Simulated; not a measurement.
# AgCl: the potential curve near its minimum, part 2 of 2

The task, for AgCl: the potential curve near its minimum.

Gaussian bases. The steps go on from the part before.

### Step 23. Bond length 2.1016 Å, r2SCAN-D4/def2-QZVPP

Contents of input.yaml:

```yaml
crystal:
  periodic: [false, false, false]
  atoms:
    - { symbol: Cl, position_ang: [0.0, 0.0, 0.0] }
    - { symbol: Ag, position_ang: [0.0, 0.0, 2.1016] }
basis:
  gaussian: { orbitals: def2-QZVPP.json }
hamiltonian:
  xc: r2scan
  dispersion: d4
```

On the command line:

```console
$ dft run input.yaml --threads 4 --pin off --max-ram 10240MiB --backend cpu --events-out ev --progress --plain --runs-dir out
```

What it wrote (excerpt; [...] marks lines left out):

```text
Warning: RAYON_NUM_THREADS=4 ignored (pool sized by the plan → 4); use --threads N
[...]
Functional definition: r2SCAN
[...]
736 factors; their error is unknown
[...]
mean field -16524.41255470 eV, -607.2609607360 hartree, gradient 3.0e-5 eV, S^2 0.000000; 0 other end points of the search recorded, 0 dependent functions left out
reference -16524.41256866 eV, -607.2609612491 hartree; 18, 18 occupied and 140, 140 virtual orbitals, 736 factors
Total energy: -16524.41926155 eV, -607.2612072083 hartree
```

Wall time 1.9 s (4 threads of Intel Xeon at 2.70GHz, shared host); peak memory 0.19 GiB.

### Step 24. Bond length 2.1816 Å, r2SCAN-D4/def2-QZVPP

input.yaml, as its differences from that of step 23:

```diff
@@ -4,3 +4,3 @@
     - { symbol: Cl, position_ang: [0.0, 0.0, 0.0] }
-    - { symbol: Ag, position_ang: [0.0, 0.0, 2.1016] }
+    - { symbol: Ag, position_ang: [0.0, 0.0, 2.1816] }
 basis:
```

On the command line:

```console
$ dft run input.yaml --threads 4 --pin off --max-ram 10240MiB --backend cpu --events-out ev --progress --plain --runs-dir out
```

What it wrote (excerpt; [...] marks lines left out):

```text
Warning: RAYON_NUM_THREADS=4 ignored (pool sized by the plan → 4); use --threads N
[...]
[... 1 set-up line as earlier in the session ...]
[...]
736 factors; their error is unknown
[...]
mean field -16524.56740339 eV, -607.2666513204 hartree, gradient 2.4e-5 eV, S^2 0.000000; 0 other end points of the search recorded, 0 dependent functions left out
reference -16524.56741744 eV, -607.2666518367 hartree; 18, 18 occupied and 140, 140 virtual orbitals, 736 factors
Total energy: -16524.57410262 eV, -607.2668975127 hartree
```

Wall time 1.9 s (4 threads of Intel Xeon at 2.70GHz, shared host); peak memory 0.19 GiB.

### Step 25. Bond length 2.2387 Å, r2SCAN-D4/def2-QZVPP

input.yaml, as its differences from that of step 24:

```diff
@@ -4,3 +4,3 @@
     - { symbol: Cl, position_ang: [0.0, 0.0, 0.0] }
-    - { symbol: Ag, position_ang: [0.0, 0.0, 2.1816] }
+    - { symbol: Ag, position_ang: [0.0, 0.0, 2.2387] }
 basis:
```

On the command line:

```console
$ dft run input.yaml --threads 4 --pin off --max-ram 10240MiB --backend cpu --events-out ev --progress --plain --runs-dir out
```

What it wrote (excerpt; [...] marks lines left out):

```text
Warning: RAYON_NUM_THREADS=4 ignored (pool sized by the plan → 4); use --threads N
[...]
[... 1 set-up line as earlier in the session ...]
[...]
736 factors; their error is unknown
[...]
mean field -16524.61130764 eV, -607.2682647718 hartree, gradient 3.2e-5 eV, S^2 0.000000; 0 other end points of the search recorded, 0 dependent functions left out
reference -16524.61132175 eV, -607.2682652905 hartree; 18, 18 occupied and 140, 140 virtual orbitals, 736 factors
Total energy: -16524.61800163 eV, -607.2685107714 hartree
```

It took 1.9 s on 4 threads of Intel Xeon at 2.70GHz, shared host; peak memory 0.19 GiB.

### Step 26. Bond length 2.2844 Å, r2SCAN-D4/def2-QZVPP

input.yaml, as its differences from that of step 25:

```diff
@@ -4,3 +4,3 @@
     - { symbol: Cl, position_ang: [0.0, 0.0, 0.0] }
-    - { symbol: Ag, position_ang: [0.0, 0.0, 2.2387] }
+    - { symbol: Ag, position_ang: [0.0, 0.0, 2.2844] }
 basis:
```

On the command line:

```console
$ dft run input.yaml --threads 4 --pin off --max-ram 10240MiB --backend cpu --events-out ev --progress --plain --runs-dir out
```

What it wrote (excerpt; [...] marks lines left out):

```text
Warning: RAYON_NUM_THREADS=4 ignored (pool sized by the plan → 4); use --threads N
[...]
[... 1 set-up line as earlier in the session ...]
[...]
736 factors; their error is unknown
[...]
mean field -16524.61569363 eV, -607.2684259539 hartree, gradient 4.1e-5 eV, S^2 0.000000; 0 other end points of the search recorded, 0 dependent functions left out
reference -16524.61570781 eV, -607.2684264751 hartree; 18, 18 occupied and 140, 140 virtual orbitals, 736 factors
Total energy: -16524.62238379 eV, -607.2686718129 hartree
```

Run time: 1.7 s. Hardware: 4 threads of Intel Xeon at 2.70GHz, shared host; peak memory 0.19 GiB.

### Step 27. Bond length 2.3415 Å, r2SCAN-D4/def2-QZVPP

input.yaml, as its differences from that of step 26:

```diff
@@ -4,3 +4,3 @@
     - { symbol: Cl, position_ang: [0.0, 0.0, 0.0] }
-    - { symbol: Ag, position_ang: [0.0, 0.0, 2.2844] }
+    - { symbol: Ag, position_ang: [0.0, 0.0, 2.3415] }
 basis:
```

On the command line:

```console
$ dft run input.yaml --threads 4 --pin off --max-ram 10240MiB --backend cpu --events-out ev --progress --plain --runs-dir out
```

What it wrote (excerpt; [...] marks lines left out):

```text
Warning: RAYON_NUM_THREADS=4 ignored (pool sized by the plan → 4); use --threads N
[...]
[... 1 set-up line as earlier in the session ...]
[...]
736 factors; their error is unknown
[...]
mean field -16524.59074392 eV, -607.2675090690 hartree, gradient 4.4e-5 eV, S^2 0.000000; 0 other end points of the search recorded, 0 dependent functions left out
reference -16524.59075820 eV, -607.2675095941 hartree; 18, 18 occupied and 140, 140 virtual orbitals, 736 factors
Total energy: -16524.59743024 eV, -607.2677547871 hartree
```

Wall time 2.2 s (4 threads of Intel Xeon at 2.70GHz, shared host); peak memory 0.19 GiB.

### Step 28. Bond length 2.41 Å, r2SCAN-D4/def2-QZVPP

input.yaml, as its differences from that of step 27:

```diff
@@ -4,3 +4,3 @@
     - { symbol: Cl, position_ang: [0.0, 0.0, 0.0] }
-    - { symbol: Ag, position_ang: [0.0, 0.0, 2.3415] }
+    - { symbol: Ag, position_ang: [0.0, 0.0, 2.41] }
 basis:
```

On the command line:

```console
$ dft run input.yaml --threads 4 --pin off --max-ram 10240MiB --backend cpu --events-out ev --progress --plain --runs-dir out
```

What it wrote (excerpt; [...] marks lines left out):

```text
Warning: RAYON_NUM_THREADS=4 ignored (pool sized by the plan → 4); use --threads N
[...]
[... 1 set-up line as earlier in the session ...]
[...]
736 factors; their error is unknown
[...]
mean field -16524.52631100 eV, -607.2651412031 hartree, gradient 5.9e-5 eV, S^2 0.000000; 0 other end points of the search recorded, 0 dependent functions left out
reference -16524.52632546 eV, -607.2651417345 hartree; 18, 18 occupied and 140, 140 virtual orbitals, 736 factors
Total energy: -16524.53299549 eV, -607.2653868536 hartree
```

It took 1.4 s on 4 threads of Intel Xeon at 2.70GHz, shared host; peak memory 0.19 GiB.

### Step 29. Bond length 2.49 Å, r2SCAN-D4/def2-QZVPP

input.yaml, as its differences from that of step 28:

```diff
@@ -4,3 +4,3 @@
     - { symbol: Cl, position_ang: [0.0, 0.0, 0.0] }
-    - { symbol: Ag, position_ang: [0.0, 0.0, 2.41] }
+    - { symbol: Ag, position_ang: [0.0, 0.0, 2.49] }
 basis:
```

On the command line:

```console
$ dft run input.yaml --threads 4 --pin off --max-ram 10240MiB --backend cpu --events-out ev --progress --plain --runs-dir out
```

What it wrote (excerpt; [...] marks lines left out):

```text
Warning: RAYON_NUM_THREADS=4 ignored (pool sized by the plan → 4); use --threads N
[...]
[... 1 set-up line as earlier in the session ...]
[...]
736 factors; their error is unknown
[...]
mean field -16524.41663400 eV, -607.2611106475 hartree, gradient 6.0e-5 eV, S^2 0.000000; 0 other end points of the search recorded, 0 dependent functions left out
reference -16524.41664871 eV, -607.2611111883 hartree; 18, 18 occupied and 140, 140 virtual orbitals, 736 factors
Total energy: -16524.42332480 eV, -607.2613565299 hartree
```

It took 2.2 s on 4 threads of Intel Xeon at 2.70GHz, shared host; peak memory 0.19 GiB.

### Step 30. Bond length 2.6042 Å, r2SCAN-D4/def2-QZVPP

input.yaml, as its differences from that of step 29:

```diff
@@ -4,3 +4,3 @@
     - { symbol: Cl, position_ang: [0.0, 0.0, 0.0] }
-    - { symbol: Ag, position_ang: [0.0, 0.0, 2.49] }
+    - { symbol: Ag, position_ang: [0.0, 0.0, 2.6042] }
 basis:
```

On the command line:

```console
$ dft run input.yaml --threads 4 --pin off --max-ram 10240MiB --backend cpu --events-out ev --progress --plain --runs-dir out
```

What it wrote (excerpt; [...] marks lines left out):

```text
Warning: RAYON_NUM_THREADS=4 ignored (pool sized by the plan → 4); use --threads N
[...]
[... 1 set-up line as earlier in the session ...]
[...]
736 factors; their error is unknown
[...]
mean field -16524.21916320 eV, -607.2538537295 hartree, gradient 7.2e-5 eV, S^2 0.000000; 0 other end points of the search recorded, 0 dependent functions left out
reference -16524.21917837 eV, -607.2538542870 hartree; 18, 18 occupied and 140, 140 virtual orbitals, 736 factors
Total energy: -16524.22590880 eV, -607.2541016257 hartree
```

It took 2.2 s on 4 threads of Intel Xeon at 2.70GHz, shared host; peak memory 0.19 GiB.

### Step 31. Bond length 2.0102 Å, B3LYP-D4/def2-QZVPP

Contents of input.yaml:

```yaml
crystal:
  periodic: [false, false, false]
  atoms:
    - { symbol: Cl, position_ang: [0.0, 0.0, 0.0] }
    - { symbol: Ag, position_ang: [0.0, 0.0, 2.0102] }
basis:
  gaussian: { orbitals: def2-QZVPP.json }
hamiltonian:
  xc: { name: B3LYP }
  dispersion: d4
```

On the command line:

```console
$ dft run input.yaml --threads 4 --pin off --max-ram 10240MiB --backend cpu --events-out ev --progress --plain --runs-dir out
```

What it wrote (excerpt; [...] marks lines left out):

```text
Warning: RAYON_NUM_THREADS=4 ignored (pool sized by the plan → 4); use --threads N
[...]
Functional definition: B3LYP
[...]
784 factors; their error is unknown
[...]
mean field -16525.37405233 eV, -607.2962951222 hartree, gradient 1.5e-5 eV, S^2 0.000000; 0 other end points of the search recorded, 0 dependent functions left out
reference -16525.37425222 eV, -607.2963024682 hartree; 18, 18 occupied and 140, 140 virtual orbitals, 784 factors
Total energy: -16525.43581551 eV, -607.2985648773 hartree
```

It took 1.7 s on 4 threads of Intel Xeon at 2.70GHz, shared host; peak memory 0.29 GiB.

### Step 32. Bond length 2.1016 Å, B3LYP-D4/def2-QZVPP

input.yaml, as its differences from that of step 31:

```diff
@@ -4,3 +4,3 @@
     - { symbol: Cl, position_ang: [0.0, 0.0, 0.0] }
-    - { symbol: Ag, position_ang: [0.0, 0.0, 2.0102] }
+    - { symbol: Ag, position_ang: [0.0, 0.0, 2.1016] }
 basis:
```

On the command line:

```console
$ dft run input.yaml --threads 4 --pin off --max-ram 10240MiB --backend cpu --events-out ev --progress --plain --runs-dir out
```

What it wrote (excerpt; [...] marks lines left out):

```text
Warning: RAYON_NUM_THREADS=4 ignored (pool sized by the plan → 4); use --threads N
[...]
[... 1 set-up line as earlier in the session ...]
[...]
784 factors; their error is unknown
[...]
mean field -16525.78834609 eV, -607.3115201372 hartree, gradient 7.9e-5 eV, S^2 0.000000; 0 other end points of the search recorded, 0 dependent functions left out
reference -16525.78854790 eV, -607.3115275534 hartree; 18, 18 occupied and 140, 140 virtual orbitals, 784 factors
Total energy: -16525.84993608 eV, -607.3137835276 hartree
```

Wall time 2.2 s (4 threads of Intel Xeon at 2.70GHz, shared host); peak memory 0.29 GiB.

### Step 33. Bond length 2.1816 Å, B3LYP-D4/def2-QZVPP

input.yaml, as its differences from that of step 32:

```diff
@@ -4,3 +4,3 @@
     - { symbol: Cl, position_ang: [0.0, 0.0, 0.0] }
-    - { symbol: Ag, position_ang: [0.0, 0.0, 2.1016] }
+    - { symbol: Ag, position_ang: [0.0, 0.0, 2.1816] }
 basis:
```

On the command line:

```console
$ dft run input.yaml --threads 4 --pin off --max-ram 10240MiB --backend cpu --events-out ev --progress --plain --runs-dir out
```

What it wrote (excerpt; [...] marks lines left out):

```text
Warning: RAYON_NUM_THREADS=4 ignored (pool sized by the plan → 4); use --threads N
[...]
[... 1 set-up line as earlier in the session ...]
[...]
784 factors; their error is unknown
[...]
mean field -16525.98362501 eV, -607.3186965050 hartree, gradient 6.7e-5 eV, S^2 0.000000; 0 other end points of the search recorded, 0 dependent functions left out
reference -16525.98382833 eV, -607.3187039770 hartree; 18, 18 occupied and 140, 140 virtual orbitals, 784 factors
Total energy: -16526.04503961 eV, -607.3209534501 hartree
```

Run time: 1.8 s. Hardware: 4 threads of Intel Xeon at 2.70GHz, shared host; peak memory 0.29 GiB.

### Step 34. Bond length 2.2387 Å, B3LYP-D4/def2-QZVPP

input.yaml, as its differences from that of step 33:

```diff
@@ -4,3 +4,3 @@
     - { symbol: Cl, position_ang: [0.0, 0.0, 0.0] }
-    - { symbol: Ag, position_ang: [0.0, 0.0, 2.1816] }
+    - { symbol: Ag, position_ang: [0.0, 0.0, 2.2387] }
 basis:
```

On the command line:

```console
$ dft run input.yaml --threads 4 --pin off --max-ram 10240MiB --backend cpu --events-out ev --progress --plain --runs-dir out
```

What it wrote (excerpt; [...] marks lines left out):

```text
Warning: RAYON_NUM_THREADS=4 ignored (pool sized by the plan → 4); use --threads N
[...]
[... 1 set-up line as earlier in the session ...]
[...]
784 factors; their error is unknown
[...]
mean field -16526.05297223 eV, -607.3212449684 hartree, gradient 6.3e-5 eV, S^2 0.000000; 0 other end points of the search recorded, 0 dependent functions left out
reference -16526.05317663 eV, -607.3212524799 hartree; 18, 18 occupied and 140, 140 virtual orbitals, 784 factors
Total energy: -16526.11424776 eV, -607.3234968025 hartree
```

Wall time 1.8 s (4 threads of Intel Xeon at 2.70GHz, shared host); peak memory 0.28 GiB.

### Step 35. Bond length 2.2844 Å, B3LYP-D4/def2-QZVPP

input.yaml, as its differences from that of step 34:

```diff
@@ -4,3 +4,3 @@
     - { symbol: Cl, position_ang: [0.0, 0.0, 0.0] }
-    - { symbol: Ag, position_ang: [0.0, 0.0, 2.2387] }
+    - { symbol: Ag, position_ang: [0.0, 0.0, 2.2844] }
 basis:
```

On the command line:

```console
$ dft run input.yaml --threads 4 --pin off --max-ram 10240MiB --backend cpu --events-out ev --progress --plain --runs-dir out
```

What it wrote (excerpt; [...] marks lines left out):

```text
Warning: RAYON_NUM_THREADS=4 ignored (pool sized by the plan → 4); use --threads N
[...]
[... 1 set-up line as earlier in the session ...]
[...]
784 factors; their error is unknown
[...]
mean field -16526.07584984 eV, -607.3220857050 hartree, gradient 4.5e-5 eV, S^2 0.000000; 0 other end points of the search recorded, 0 dependent functions left out
reference -16526.07605513 eV, -607.3220932492 hartree; 18, 18 occupied and 140, 140 virtual orbitals, 784 factors
Total energy: -16526.13700654 eV, -607.3243331724 hartree
```

Wall time 2 s (4 threads of Intel Xeon at 2.70GHz, shared host); peak memory 0.29 GiB.

### Step 36. Bond length 2.3415 Å, B3LYP-D4/def2-QZVPP

input.yaml, as its differences from that of step 35:

```diff
@@ -4,3 +4,3 @@
     - { symbol: Cl, position_ang: [0.0, 0.0, 0.0] }
-    - { symbol: Ag, position_ang: [0.0, 0.0, 2.2844] }
+    - { symbol: Ag, position_ang: [0.0, 0.0, 2.3415] }
 basis:
```

On the command line:

```console
$ dft run input.yaml --threads 4 --pin off --max-ram 10240MiB --backend cpu --events-out ev --progress --plain --runs-dir out
```

What it wrote (excerpt; [...] marks lines left out):

```text
Warning: RAYON_NUM_THREADS=4 ignored (pool sized by the plan → 4); use --threads N
[...]
[... 1 set-up line as earlier in the session ...]
[...]
784 factors; their error is unknown
[...]
mean field -16526.07191350 eV, -607.3219410471 hartree, gradient 4.7e-5 eV, S^2 0.000000; 0 other end points of the search recorded, 0 dependent functions left out
reference -16526.07211995 eV, -607.3219486341 hartree; 18, 18 occupied and 140, 140 virtual orbitals, 784 factors
Total energy: -16526.13291504 eV, -607.3241828125 hartree
```

Run time: 1.9 s. Hardware: 4 threads of Intel Xeon at 2.70GHz, shared host; peak memory 0.29 GiB.

### Step 37. Bond length 2.41 Å, B3LYP-D4/def2-QZVPP

input.yaml, as its differences from that of step 36:

```diff
@@ -4,3 +4,3 @@
     - { symbol: Cl, position_ang: [0.0, 0.0, 0.0] }
-    - { symbol: Ag, position_ang: [0.0, 0.0, 2.3415] }
+    - { symbol: Ag, position_ang: [0.0, 0.0, 2.41] }
 basis:
```

On the command line:

```console
$ dft run input.yaml --threads 4 --pin off --max-ram 10240MiB --backend cpu --events-out ev --progress --plain --runs-dir out
```

What it wrote (excerpt; [...] marks lines left out):

```text
Warning: RAYON_NUM_THREADS=4 ignored (pool sized by the plan → 4); use --threads N
[...]
[... 1 set-up line as earlier in the session ...]
[...]
784 factors; their error is unknown
[...]
mean field -16526.02996519 eV, -607.3203994754 hartree, gradient 3.1e-5 eV, S^2 0.000000; 0 other end points of the search recorded, 0 dependent functions left out
reference -16526.03017313 eV, -607.3204071168 hartree; 18, 18 occupied and 140, 140 virtual orbitals, 784 factors
Total energy: -16526.09078030 eV, -607.3226343895 hartree
```

It took 2 s on 4 threads of Intel Xeon at 2.70GHz, shared host; peak memory 0.28 GiB.

### Step 38. Bond length 2.49 Å, B3LYP-D4/def2-QZVPP

input.yaml, as its differences from that of step 37:

```diff
@@ -4,3 +4,3 @@
     - { symbol: Cl, position_ang: [0.0, 0.0, 0.0] }
-    - { symbol: Ag, position_ang: [0.0, 0.0, 2.41] }
+    - { symbol: Ag, position_ang: [0.0, 0.0, 2.49] }
 basis:
```

On the command line:

```console
$ dft run input.yaml --threads 4 --pin off --max-ram 10240MiB --backend cpu --events-out ev --progress --plain --runs-dir out
```

What it wrote (excerpt; [...] marks lines left out):

```text
Warning: RAYON_NUM_THREADS=4 ignored (pool sized by the plan → 4); use --threads N
[...]
[... 1 set-up line as earlier in the session ...]
[...]
784 factors; their error is unknown
[...]
mean field -16525.94321969 eV, -607.3172116369 hartree, gradient 3.6e-5 eV, S^2 0.000000; 0 other end points of the search recorded, 0 dependent functions left out
reference -16525.94342945 eV, -607.3172193455 hartree; 18, 18 occupied and 140, 140 virtual orbitals, 784 factors
Total energy: -16526.00385316 eV, -607.3194398757 hartree
```

Run time: 1.9 s. Hardware: 4 threads of Intel Xeon at 2.70GHz, shared host; peak memory 0.28 GiB.

### Step 39. Bond length 2.6042 Å, B3LYP-D4/def2-QZVPP

input.yaml, as its differences from that of step 38:

```diff
@@ -4,3 +4,3 @@
     - { symbol: Cl, position_ang: [0.0, 0.0, 0.0] }
-    - { symbol: Ag, position_ang: [0.0, 0.0, 2.49] }
+    - { symbol: Ag, position_ang: [0.0, 0.0, 2.6042] }
 basis:
```

On the command line:

```console
$ dft run input.yaml --threads 4 --pin off --max-ram 10240MiB --backend cpu --events-out ev --progress --plain --runs-dir out
```

What it wrote (excerpt; [...] marks lines left out):

```text
Warning: RAYON_NUM_THREADS=4 ignored (pool sized by the plan → 4); use --threads N
[...]
[... 1 set-up line as earlier in the session ...]
[...]
784 factors; their error is unknown
[...]
mean field -16525.77329358 eV, -607.3109669675 hartree, gradient 5.0e-5 eV, S^2 0.000000; 0 other end points of the search recorded, 0 dependent functions left out
reference -16525.77350603 eV, -607.3109747749 hartree; 18, 18 occupied and 140, 140 virtual orbitals, 784 factors
Total energy: -16525.83398858 eV, -607.3131974678 hartree
```

Wall time 1.9 s (4 threads of Intel Xeon at 2.70GHz, shared host); peak memory 0.28 GiB.

### Step 40. Geometries side by side

```tsv
level	Cl1–Ag2 (Å)	rotational constants (MHz)	dipole (D)	CPU time
PBE0-D4/def2-TZVPP	2.2844	3675.4	5.59	10 s
```

Constants are for the commonest isotopes at the equilibrium geometry; times are CPU times of the relaxations.

### Step 41. All points

Energy above each level's lowest point, in eV:

```tsv
bond length (Å)	PBE0-D4/def2-QZVPP	PBE-D4/def2-QZVPP	r2SCAN-D4/def2-QZVPP	B3LYP-D4/def2-QZVPP
2.0102	0.6206	0.5865	0.5635	0.7012
2.1016	0.2365	0.2195	0.2031	0.2871
2.1816	0.0649	0.0581	0.0483	0.0920
2.2387	0.0112	0.0090	0.0044	0.0228
2.2844	0.0000	0.0000	0.0000	0.0000
2.3415	0.0177	0.0188	0.0250	0.0041
2.41	0.0749	0.0751	0.0894	0.0462
2.49	0.1779	0.1746	0.1991	0.1332
2.6042	0.3687	0.3559	0.3965	0.3030
```

From a polynomial through each level's points:

```tsv
level	re (Å)	ωe (cm⁻¹)	CPU time of the points
PBE0-D4/def2-QZVPP	2.2824	335	39 s
PBE-D4/def2-QZVPP	2.2789	329	28 s
r2SCAN-D4/def2-QZVPP	2.2696	338	50 s
B3LYP-D4/def2-QZVPP	2.3053	323	51 s
```

### Step 42. Results

This closing draws on all 2 parts.

| quantity | value |
| --- | --- |
| Cl1–Ag2 at PBE0-D4/def2-TZVPP | 2.284 Å |
| re, B3LYP-D4/def2-QZVPP | 2.3053 Å |
| ωe, B3LYP-D4/def2-QZVPP | 323 cm⁻¹ |

In words: Measured dipole moment of AgCl: 6.08 D (Liu, Meijer, Perez-Rios, Phys. Chem. Chem. Phys. 22 (2020) 24191). This calculation gives 5.59 D (-8.0 %). That is PBE0-D4/def2-TZVPP. The minimum moves by 0.036 Å and the harmonic frequency by 15 cm⁻¹ across the levels. Heavy atoms carry effective core potentials in def2 sets, and spin-orbit coupling is left out.
